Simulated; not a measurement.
# NbP: rattled cells

Aim: for NbP, see what random moves of the atoms cost.

Computed with an electronic-structure code (DFT PBE, scalar-relativistic, plane waves, PAW, unless a step's input says otherwise).

1 further run of the same task is left out (set aside as unsound or not needed). Runs told in other sessions of the task aren't counted.

## (1) The system as given

It takes space group I4_1md (No. 109, tetragonal). The conventional cell has a = 3.347 Å, b = 3.347 Å, c = 11.428 Å, α = 90.00°, β = 90.00°, γ = 90.00°. Nb (site symmetry 2mm) is surrounded by 6 P at 2.54 to 2.55 Å. P (site symmetry 2mm) has 6 Nb at 2.54 to 2.55 Å in its first shell of neighbours.

As a file:

```xyz
4
Lattice="-1.6735 1.6735 5.7140 1.6735 -1.6735 5.7140 1.6735 1.6735 -5.7140" Properties=species:S:1:pos:R:3 pbc="T T T"
Nb    0.0000    0.0000    8.5714
Nb    0.0000    1.6735    0.0004
P     0.0000    0.0000    3.8009
P     1.6735    0.0000    0.9439
```

It goes back to an entry of the Materials Project.

This cell was relaxed beforehand with the same method: volume 16.00 Å³/atom, gap on the mesh none (metal).

## (2) The reference cell

Reference values: F = -10620.0740 eV; pressure -0.01 GPa; largest force 0.001 eV/Å; gap on the mesh none (metal). It was computed beforehand with the settings of the runs below.

## (3) Setting up rattled cells

All atoms are moved at random with no net shift, in some cells together with a random strain.

## (4) rms move = 0.049 Å

Contents of input.yaml:

```yaml
crystal:
  lattice:
    - [-1.6394440531, 1.6488146532, 5.3196591446]
    - [1.7782901041, -1.8443432834, 5.4175915214]
    - [1.5920774049, 1.7969766351, -5.3769259909]
  atoms:
    - { symbol: Nb, position: [0.7477573692, 0.7463963277, -0.0015304632] }
    - { symbol: Nb, position: [0.4882254964, -0.0071336149, 0.4870207552] }
    - { symbol: P, position: [0.34386243, 0.3247426255, -0.0007661126] }
    - { symbol: P, position: [0.0854118544, 0.6012518116, 0.5152758206] }
basis:
  ecutwfc: 420
kpoints:
  mp_grid: { grid: [20, 20, 20] }
hamiltonian:
  xc: pbe
scf:
  occupations: { method: gaussian, width: 0.15 }
output:
  forces: true
  stress: true
  eigenvalues: true
```

Started as:

```bash
$ dft run input.yaml --threads 2 --pin off --max-ram 5120MiB --backend cpu --events-out ev --progress --plain --runs-dir out
```

The log of the run, cut to the lines that bear on the results:

```text
Warning: RAYON_NUM_THREADS=2 ignored (pool sized by the plan → 2); use --threads N
[...]
Pseudopotentials: kind: paw
Pseudopotential: Nb, paw, valence charge 13, recommended cutoff 420 eV (normal), Nb.paw
Pseudopotential: P, paw, valence charge 5, recommended cutoff 420 eV (normal), P.paw
Functional definition: PBE
[...]
Crystal: 4 atoms, lattice volume = 62.309 Å³
Basis set: ecut = 420 eV, 1211 PW (Γ), FFT grids on a1+a3, a2+a3, −a1, exchange–correlation on 48×48×80 points (8 copies of the dense FFT grid, shifted against one another)
Bands: 22, of which v1, the nominal top of the filled ones, is band 18 counted from 1 (17 counted from 0)
Symmetry: 1 space group operations
Space group: P1 (ITA 1), of the structure as read, at distance tolerance 4.0e-5 Å
k-points: 4004 of 8000 (time reversal used)
[...]
SCF iter   1: F=—  HF=-10619.659634 eV  |F-HF|=—  |Δ(HF+E_count)|=         —  Δρ=7.20e-3  dr2=1.88e-2  ethr=1.77e-3  ⟨swp⟩=5.1  Hψ=421525  notcnv=0
[...]
SCF iter   6: F=-10619.660723 eV  HF=-10619.660723 eV  |F-HF|=4.32e-9  |Δ(HF+E_count)|=   2.72e-8  Δρ=5.52e-6  dr2=1.72e-8  ethr=2.78e-10  ⟨swp⟩=5.1  Hψ=368012  notcnv=0
[...]
SCF converged after 6 iterations
Free energy (F): -10619.660723 eV
[...]
E sigma→0 (E₀):  -10619.658517 eV
Entropy (-TS):   -0.004411 eV (-1.103 meV/atom)
Fermi energy:    15.476566 eV
[...]
--- Forces (eV/Å), atoms counted from 1 ---
  atom   1  Nb    -0.04174609     0.34601311     1.05936839
  atom   2  Nb     0.05305855     0.13127339     1.47135799
  atom   3  P      0.57702786    -0.02015697    -1.33460534
  atom   4  P     -0.58834131    -0.45712756    -1.19612504
[...]
--- Stress (GPa, compression-positive) ---
        1.862590       4.578506      -5.631467
        4.578506      -2.327652       4.579587
       -5.631467       4.579587      19.069942
  P = ⅓ Tr σ = 6.2016 GPa (62.016 kbar)
--- Band table (eV; the first three rows and the last of 4004) ---
  k-point 0: bands = ["-39.3560", "-39.2777", "-15.7098", "-15.5384", "-15.4617", "-15.2922", "-15.2858", "-15.1478", "2.5276", "5.5429", "9.0451", "12.4385", "12.5757", "12.8507", "13.4370", "13.8143", "14.1282", "14.3044", "15.9926", "17.1103", "18.1333", "18.4010"]
[...]
```

Wall time 59 s (2 threads of AMD EPYC 9R45 (Zen 5), shared host); peak memory 4.7 GiB.

## (5) Point rms move = 0.395 Å

Contents of input.yaml:

```yaml
crystal:
  lattice:
    - [-1.6735234228, 1.6735234228, 5.7139822308]
    - [1.6735234228, -1.6735234228, 5.7139822308]
    - [1.6735234228, 1.6735234228, -5.7139822308]
  atoms:
    - { symbol: Nb, position: [0.7122521929, 0.7207941798, -0.0652877993] }
    - { symbol: Nb, position: [0.536944112, -0.0278548909, 0.4905860059] }
    - { symbol: P, position: [0.2683061891, 0.2141468139, -0.1637143204] }
    - { symbol: P, position: [0.147754656, 0.7581710471, 0.7384161138] }
basis:
  ecutwfc: 420
kpoints:
  mp_grid: { grid: [20, 20, 20] }
hamiltonian:
  xc: pbe
scf:
  occupations: { method: gaussian, width: 0.15 }
output:
  forces: true
  stress: true
  eigenvalues: true
```

Started as:

```bash
$ dft run input.yaml --threads 2 --pin off --max-ram 5120MiB --backend cpu --events-out ev --progress --plain --runs-dir out
```

The log of the run, cut to the lines that bear on the results:

```text
Warning: RAYON_NUM_THREADS=2 ignored (pool sized by the plan → 2); use --threads N
[...]
[... 4 set-up lines as earlier in the session ...]
[...]
Crystal: 4 atoms, lattice volume = 64.012 Å³
Basis set: ecut = 420 eV, 1231 PW (Γ), FFT grids on a1+a3, a2+a3, a3, exchange–correlation on 48×48×90 points (8 copies of the dense FFT grid, shifted against one another)
Bands: 22, of which v1, the nominal top of the filled ones, is band 18 counted from 1 (17 counted from 0)
[... 2 set-up lines as earlier in the session ...]
k-points: 4004 of 8000 (time reversal used)
[...]
SCF iter   1: F=—  HF=-10616.429293 eV  |F-HF|=—  |Δ(HF+E_count)|=         —  Δρ=7.69e-3  dr2=5.08e-2  ethr=1.77e-3  ⟨swp⟩=5.9  Hψ=442570  notcnv=0
[...]
SCF iter   7: F=-10616.425159 eV  HF=-10616.425159 eV  |F-HF|=7.64e-10  |Δ(HF+E_count)|=   9.82e-9  Δρ=2.85e-6  dr2=6.89e-9  ethr=2.78e-10  ⟨swp⟩=5.9  Hψ=372028  notcnv=0
[...]
SCF converged after 7 iterations
Free energy (F): -10616.425159 eV
[...]
E sigma→0 (E₀):  -10616.417666 eV
Entropy (-TS):   -0.014987 eV (-3.747 meV/atom)
Fermi energy:    15.057927 eV
[...]
--- Forces (eV/Å), atoms counted from 1 ---
  atom   1  Nb    -2.47250605     0.50448472    -0.89875874
  atom   2  Nb     5.69109580     3.28031439    -5.60153482
  atom   3  P      3.34658549     1.21158530     2.15342479
  atom   4  P     -6.56518966    -4.99638483     4.34687504
[...]
--- Stress (GPa, compression-positive) ---
       11.245276       9.069637      -7.902398
        9.069637      42.801579      -3.200729
       -7.902399      -3.200729      12.858540
  P = ⅓ Tr σ = 22.3018 GPa (223.018 kbar)
--- Band table (eV; the first three rows and the last of 4004) ---
[... band rows left out ...]
[...]
```

Wall time 73 s (2 threads of AMD EPYC 9R45 (Zen 5), shared host); peak memory 4.7 GiB.

## (6) rms move = 0.040 Å

Contents of input.yaml:

```yaml
crystal:
  lattice:
    - [-1.6206459452, 1.7110122451, 5.7963377403]
    - [1.8164756608, -1.7510457308, 5.8654178627]
    - [1.6043050153, 1.734704801, -5.8080628338]
  atoms:
    - { symbol: Nb, position: [0.7402925384, 0.7469074991, -0.013835438] }
    - { symbol: Nb, position: [0.5164179413, 8.97763e-05, 0.5119507445] }
    - { symbol: P, position: [0.3252599434, 0.3302773567, -0.0088584294] }
    - { symbol: P, position: [0.083286727, 0.5879825179, 0.5107431228] }
basis:
  ecutwfc: 420
kpoints:
  mp_grid: { grid: [20, 20, 20] }
hamiltonian:
  xc: pbe
scf:
  occupations: { method: gaussian, width: 0.15 }
output:
  forces: true
  stress: true
  eigenvalues: true
```

Started as:

```bash
$ dft run input.yaml --threads 2 --pin off --max-ram 5120MiB --backend cpu --events-out ev --progress --plain --runs-dir out
```

The log of the run, cut to the lines that bear on the results:

```text
Warning: RAYON_NUM_THREADS=2 ignored (pool sized by the plan → 2); use --threads N
[...]
[... 4 set-up lines as earlier in the session ...]
[...]
Crystal: 4 atoms, lattice volume = 68.707 Å³
Basis set: ecut = 420 eV, 1351 PW (Γ), FFT grids on a1+a3, a2+a3, −a1, exchange–correlation on 48×48×90 points (8 copies of the dense FFT grid, shifted against one another)
Bands: 22, of which v1, the nominal top of the filled ones, is band 18 counted from 1 (17 counted from 0)
[... 1 set-up line as earlier in the session ...]
Space group: P1 (ITA 1), of the structure as read, at distance tolerance 4.1e-5 Å
k-points: 4004 of 8000 (time reversal used)
[...]
SCF iter   1: F=—  HF=-10619.812696 eV  |F-HF|=—  |Δ(HF+E_count)|=         —  Δρ=7.52e-3  dr2=2.85e-2  ethr=1.77e-3  ⟨swp⟩=5.5  Hψ=426808  notcnv=0
[...]
SCF iter   6: F=-10619.812823 eV  HF=-10619.812823 eV  |F-HF|=2.73e-9  |Δ(HF+E_count)|=   6.54e-8  Δρ=5.36e-6  dr2=2.07e-8  ethr=2.78e-10  ⟨swp⟩=5.7  Hψ=373207  notcnv=0
[...]
SCF converged after 6 iterations
Free energy (F): -10619.812823 eV
[...]
E sigma→0 (E₀):  -10619.810389 eV
Entropy (-TS):   -0.004868 eV (-1.217 meV/atom)
Fermi energy:    13.747559 eV
[...]
--- Forces (eV/Å), atoms counted from 1 ---
  atom   1  Nb     0.32839324     0.41073510    -0.11007462
  atom   2  Nb     0.12307196    -0.54229738    -0.46181561
  atom   3  P     -0.05801730     0.03835455     0.09463088
  atom   4  P     -0.39344729     0.09320463     0.47726346
[...]
--- Stress (GPa, compression-positive) ---
      -11.200649       1.100592      -4.226651
        1.100592     -12.331620       1.857089
       -4.226651       1.857089     -10.031300
  P = ⅓ Tr σ = -11.1879 GPa (-111.879 kbar)
--- Band table (eV; the first three rows and the last of 4004) ---
[... band rows left out ...]
[...]
```

Run time: 68 s. Hardware: 2 threads of AMD EPYC 9R45 (Zen 5), shared host; peak memory 4.7 GiB.

## (7) At rms move = 0.151 Å

Contents of input.yaml:

```yaml
crystal:
  lattice:
    - [-1.772500376, 1.63069124, 5.6533320641]
    - [1.7770314652, -1.8361855134, 5.7148447447]
    - [1.7289869398, 1.7926720771, -5.7135176695]
  atoms:
    - { symbol: Nb, position: [0.7506566094, 0.7753653728, 0.0472131779] }
    - { symbol: Nb, position: [0.5263007999, -0.0162196132, 0.4990194343] }
    - { symbol: P, position: [0.2949809784, 0.3290711822, -0.0611888819] }
    - { symbol: P, position: [0.0933187623, 0.5770402081, 0.5149562696] }
basis:
  ecutwfc: 420
kpoints:
  mp_grid: { grid: [20, 20, 20] }
hamiltonian:
  xc: pbe
scf:
  occupations: { method: gaussian, width: 0.15 }
output:
  forces: true
  stress: true
  eigenvalues: true
```

Started as:

```bash
$ dft run input.yaml --threads 2 --pin off --max-ram 5120MiB --backend cpu --events-out ev --progress --plain --runs-dir out
```

The log of the run, cut to the lines that bear on the results:

```text
Warning: RAYON_NUM_THREADS=2 ignored (pool sized by the plan → 2); use --threads N
[...]
[... 4 set-up lines as earlier in the session ...]
[...]
Crystal: 4 atoms, lattice volume = 68.190 Å³
Basis set: ecut = 420 eV, 1335 PW (Γ), FFT grids on a1+a3, a2+a3, −a1−a2−a3, exchange–correlation on 48×48×90 points (8 copies of the dense FFT grid, shifted against one another)
Bands: 22, of which v1, the nominal top of the filled ones, is band 18 counted from 1 (17 counted from 0)
[... 2 set-up lines as earlier in the session ...]
k-points: 4004 of 8000 (time reversal used)
[...]
SCF iter   1: F=—  HF=-10619.250502 eV  |F-HF|=—  |Δ(HF+E_count)|=         —  Δρ=7.35e-3  dr2=5.56e-2  ethr=1.77e-3  ⟨swp⟩=5.7  Hψ=427930  notcnv=0
[...]
SCF iter   6: F=-10619.247141 eV  HF=-10619.247141 eV  |F-HF|=3.15e-8  |Δ(HF+E_count)|=   4.61e-8  Δρ=8.39e-6  dr2=8.84e-8  ethr=2.78e-10  ⟨swp⟩=7.3  Hψ=426560  notcnv=0
[...]
SCF converged after 6 iterations
Free energy (F): -10619.247141 eV
[...]
E sigma→0 (E₀):  -10619.242670 eV
Entropy (-TS):   -0.008942 eV (-2.235 meV/atom)
Fermi energy:    13.938525 eV
[...]
--- Forces (eV/Å), atoms counted from 1 ---
  atom   1  Nb    -1.39977317    -0.37836080     1.83472332
  atom   2  Nb     0.87269714    -0.49712061    -1.01772549
  atom   3  P      0.85086463     1.16633786    -1.15325884
  atom   4  P     -0.32378294    -0.29087361     0.33624418
[...]
--- Stress (GPa, compression-positive) ---
      -11.557247       4.988110       2.083103
        4.988110      -6.835062       6.528939
        2.083102       6.528938      -1.842797
  P = ⅓ Tr σ = -6.7450 GPa (-67.450 kbar)
--- Band table (eV; the first three rows and the last of 4004) ---
[... band rows left out ...]
[...]
```

Run time: 73 s. Hardware: 2 threads of AMD EPYC 9R45 (Zen 5), shared host; peak memory 4.7 GiB.

## (8) All points together

The scan, with free energies counted from the undisturbed cell:

```csv
rms move (Å),ΔE (meV/atom),largest force (eV/Å),shortest distance (Å),pressure (GPa)
0.000,0.0,0.00,2.54,0.0
0.040,65.3,0.72,2.53,-11.2
0.049,103.3,1.48,2.38,6.2
0.151,206.7,2.34,2.43,-6.7
0.395,912.2,9.33,2.02,22.3
```

## (9) What came out

| quantity | value |
| --- | --- |
| costliest cell | 912.2 meV/atom at an rms move of 0.395 Å |

In words: The cost runs from 65.3 to 912.2 meV/atom. Energy over the square of the rms move lies between 5.8 and 43.6 eV/Å² per atom; a harmonic solid under isotropic random moves would keep it roughly constant, while strain and close contacts change it.
